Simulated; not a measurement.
**H2 (hydrogen) at FCI/cc-pVTZ**

Aim: the vertical electron affinity of H2 (hydrogen) at FCI/cc-pVTZ, from 2 runs. 

Program for the calculation: unnamed code.

23 further runs of the same task are left out: 23 set aside as unsound or not needed.

**What is known from experiment.**

H₂ is two protons held by a single σ bond made of one electron pair, and its light nuclei make zero-point motion and isotopic mass matter in almost every measured energy. Coulomb explosion imaging of a supersonic jet gives an equilibrium distance of 1.34 a.u., from a Morse fit to the measured potential [9]. This is unusually short against the accepted value of about 1.4 a.u. and is a poor test of a calculated bond length.

The strength of the bond has been measured very precisely in D₂. Laser spectroscopy of a supersonic beam gives an adiabatic ionization energy of 124745.39374 ± 0.00003 cm⁻¹ between rovibrational ground levels, and a thermochemical cycle then gives D₀ = 36748.36228 ± 0.00003 cm⁻¹ for the centroid of the N = 0 level [5]. The static well depth of D₂ is greater than D₀ by the zero-point energy, roughly 0.19 eV. The static adiabatic ionization energy lies above the measured one by roughly 0.09 eV, because the ion is more weakly bound and has less zero-point energy.

Rotation of H₂ appears in the Raman spectrum of para-enriched gas at about 3 bar and room temperature, with lines at 355 (J = 0→2), 586 (1→3), 812 (2→4) and 1032 cm⁻¹ (3→5) [6]. High in the ground-state well, the v = 11 levels of H₂ with J = 1, 3, 4 and 5 lie at 32937.7554 ± 0.0016, 33186.4791 ± 0.0016, 33380.1025 ± 0.0033 and 33615.5371 ± 0.0018 cm⁻¹ above v = 0, J = 0; they were extracted from two-photon EF–X transitions using known EF level energies [7]. They test the anharmonic part of the potential, not a harmonic frequency.

Electronic excitation weakens the bond. In VUV absorption of D₂, the B state has its v = 0 and v = 1 levels (J = 0) at 90633.47 and 91575.79 cm⁻¹ above the ground level, each ± 0.03 cm⁻¹ [4], a much smaller vibrational spacing than in the ground state. The C ¹Πᵤ⁻ level with v = 0, J = 1 lies at 99424.672 ± 0.006 cm⁻¹, an earlier laser value quoted in [4]. The Q(1) line of the D–X (0,0) band of D₂ is at 113162.66 ± 0.06 cm⁻¹ [8].

Electron energy loss shows broader envelopes. Fits averaged over beam energies of 14–25 keV put the main excitation peak at 12.67 ± 0.02 eV in H₂ and 12.80 ± 0.04 eV in D₂, for gas at about 30 K [2]. A fit with three excitation peaks at 18.6 keV, on gas with 96 % D₂, gives 11.793 ± 0.020, 12.730 ± 0.005 and 14.875 ± 0.011 eV [3]. The two D₂ values near 12.8 eV are not the same quantity: the first is the only excitation peak in its fit, the second is one of three.

The closed shell interacts only weakly with rare gases. At room temperature, the second virial coefficient of the deuteron shielding of dilute D₂, after subtraction of an estimated bulk susceptibility term, is −0.55 ± 0.20 in He, 0.27 ± 0.09 in Ne and −3.78 ± 0.62 ppm mL/mol in Ar [1]. The Ne value is a small difference of two large terms and is opposite in sign to the calculated −0.38 ppm mL/mol, so its sign is not secure.

Sources

[1] "Weak intermolecular interactions in gas-phase NMR" (2011, arXiv:1107.5261)
[2] "Electron scattering on hydrogen and deuterium molecules at 14-25 keV by the "Troitsk nu-mass" experiment" (2016, arXiv:1603.04243)
[3] "Precision measurement of the electron energy-loss function in tritium and deuterium gas for the KATRIN experiment" (2021, arXiv:2105.06930)
[4] "VUV Fourier-transform absorption study of the Lyman and Werner bands in D2" (2012, arXiv:1204.3024)
[5] "Improved Ionization and Dissociation Energies of the Deuterium Molecule" (2022, arXiv:2202.00532)
[6] "Reconversion of Parahydrogen Gas in Surfactant-Coated Glass NMR Tubes" (2023, doi:10.3390/molecules28052329)
[7] "Precision measurements and test of molecular theory in highly excited vibrational states of H2 (v = 11)" (2016, doi:10.1007/s00340-016-6570-1)
[8] "VUV Spectroscopic Study of the D^1\Pi State of Molecular Deuterium" (2013, arXiv:1301.0415)
[9] "Determination of the He-He, Ne-Ne, Ar-Ar, and H$_{2}$ interaction potential by wave function imaging" (2018, arXiv:1802.02787)

The runs below aren't set against these values.

## (1) The system as given

H2: 2 atoms, total charge 0, spin state singlet. As SMILES, `[H][H]`. Geometry: relaxed at PBE0-D4/def2-TZVP.

Bond lengths: H1–H2 0.746 Å.

## (2) The energy at FCI/cc-pVTZ

run.yaml reads:

```yaml
basis:
  gaussian:
    orbitals: cc-pVTZ
crystal:
  periodic: [false, false, false]
  atoms:
    - symbol: H
      position_ang: [0.319300, -0.099200, 0.165500]
    - symbol: H
      position_ang: [-0.319300, 0.099200, -0.165500]
correlation:
  method: fci
  frozen_orbitals: {H: 0}
accuracy: high
```

Started as:

```console
$ dft run run.yaml --threads 1 --pin off --max-ram 2610MiB --events-out events.jsonl --progress --plain --runs-dir runs
```

Standard output:

```text
Warning: RAYON_NUM_THREADS=1 ignored (pool sized by the plan → 1); use --threads N
Functional definition: HF
  name "HF"
  exchange = exact_x
  correlation = 0
315 factors; integrals over basis functions are off by at most 2.9e-9 eV
mean field evaluation 1: about -30.7497 eV, gradient 3.7e0 eV
mean field evaluation 2: about -30.7481 eV, gradient 3.6e0 eV
mean field evaluation 4: about -30.8277 eV, gradient 5.9e-2 eV
mean field evaluation 8: about -30.8276 eV, gradient 1.8e-8 eV
mean field -30.82760588 eV, -1.1328936204 hartree, gradient 1.6e-9 eV, S^2 0.000000; 0 other end points of the search recorded, 0 dependent functions left out
reference -30.82760588 eV, -1.1328936204 hartree; 1, 1 occupied and 27, 27 virtual orbitals, 315 factors
state -31.90068452 eV, -1.1723285330 hartree
Total energy: -31.90068452 eV, -1.1723285330 hartree
```

Wall time 0.1 s (1 thread of Arm Neoverse V1, shared host).

## (3) The doublet anion, same level

molecule.yaml reads:

```yaml
crystal:
  periodic: [false, false, false]
  atoms:
    - {symbol: H, position_ang: [0.319300, -0.099200, 0.165500]}
    - {symbol: H, position_ang: [-0.319300, 0.099200, -0.165500]}
basis:
  gaussian:
    orbitals: cc-pVTZ
total_charge: -1
magnetization:
  spin_polarized: true
  initial_magnetization: 1
correlation:
  method: fci
  frozen_orbitals: {H: 0}
accuracy: high
```

Started as:

```console
$ dft run molecule.yaml --threads 1 --pin off --max-ram 2610MiB --events-out events.jsonl --progress --plain --runs-dir runs
```

Standard output:

```text
Warning: RAYON_NUM_THREADS=1 ignored (pool sized by the plan → 1); use --threads N
[... 4 set-up lines as earlier in the session ...]
315 factors; integrals over basis functions are off by at most 2.9e-9 eV
mean field evaluation 1: about -25.9497 eV, gradient 6.6e0 eV
mean field evaluation 2: about -25.9644 eV, gradient 6.6e0 eV
mean field evaluation 4: about -26.4384 eV, gradient 8.2e-1 eV
mean field evaluation 8: about -26.4519 eV, gradient 8.9e-4 eV
mean field -26.45185508 eV, -0.9720877445 hartree, gradient 1.5e-8 eV, S^2 0.755237; 0 other end points of the search recorded, 0 dependent functions left out
mean field evaluation 16: about -26.3900 eV, gradient 1.7e-1 eV
reference -26.40982444 eV, -0.9705431470 hartree; 2, 1 occupied and 26, 27 virtual orbitals, 315 factors
state -27.71122718 eV, -1.0183688155 hartree
Total energy: -27.71122718 eV, -1.0183688155 hartree
```

Run time: 0.79 s. Hardware: 1 thread of Arm Neoverse V1, shared host.

## (4) Results

Level: FCI/cc-pVTZ.

| quantity | value |
| --- | --- |
| singlet H2: total energy | -1.17233 Eh |
| singlet H2: correlation energy | -39.4 mEh |
| doublet anion: total energy | -1.01837 Eh |
| doublet anion: correlation energy | -47.8 mEh |
| vertical electron affinity (to the doublet anion) | -4.189 eV |

The anion lies 4.19 eV (404 kJ/mol) above the neutral: the electron isn't bound at this level, and such a value depends on the basis. Without diffuse functions anions come out too high.
